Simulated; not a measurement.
Sc2CO, 4 atoms in the cell. Symmetry: R-3m, No. 166, trigonal system. Conventional cell: a = 3.243 Å, b = 3.243 Å, c = 15.870 Å, α = 90.00°, β = 90.00°, γ = 120.00°. Around Sc (site symmetry 3m) lie 3 C at 2.26 Å and 3 O at 2.33 Å. O (site symmetry -3m) is surrounded by 6 Sc at 2.33 Å. C (site symmetry -3m) is surrounded by 6 Sc at 2.26 Å. The cell comes from a database or a generator and needn't be the stable form of this composition.

| Quantity | Value |
| --- | --- |
| Program | unnamed code |
| Task | single point |
| Functional | HSE06 form with a typed share of exact exchange |
| Potentials or basis | built-in PAW |
| Cutoff | 420 eV (not typed: the program's choice for these potentials) |
| k mesh | 5 × 5 × 5 |
| Occupations | fermi-dirac, width 0.05 eV |
| Spin | no spin polarisation |
| Screening (1/Å) | 0.6 |
| Share of exact exchange | 0.25 |

Potentials or basis: built-in PAW.

The run is started by

```bash
$ dft run input.yaml --threads 2 --pin off --max-ram 5632MiB --backend cpu --events-out ev --progress --plain --runs-dir out
```

Hardware: 2 threads of Arm Neoverse V2, on a shared host.

Problem. How long does it take, and how much memory?

Solution. It took 22 s on 2 threads of Arm Neoverse V2 (shared host), peak memory 1.3 GiB. Counts: scf iterations 24, plane waves 923, k points 19, bands 20.
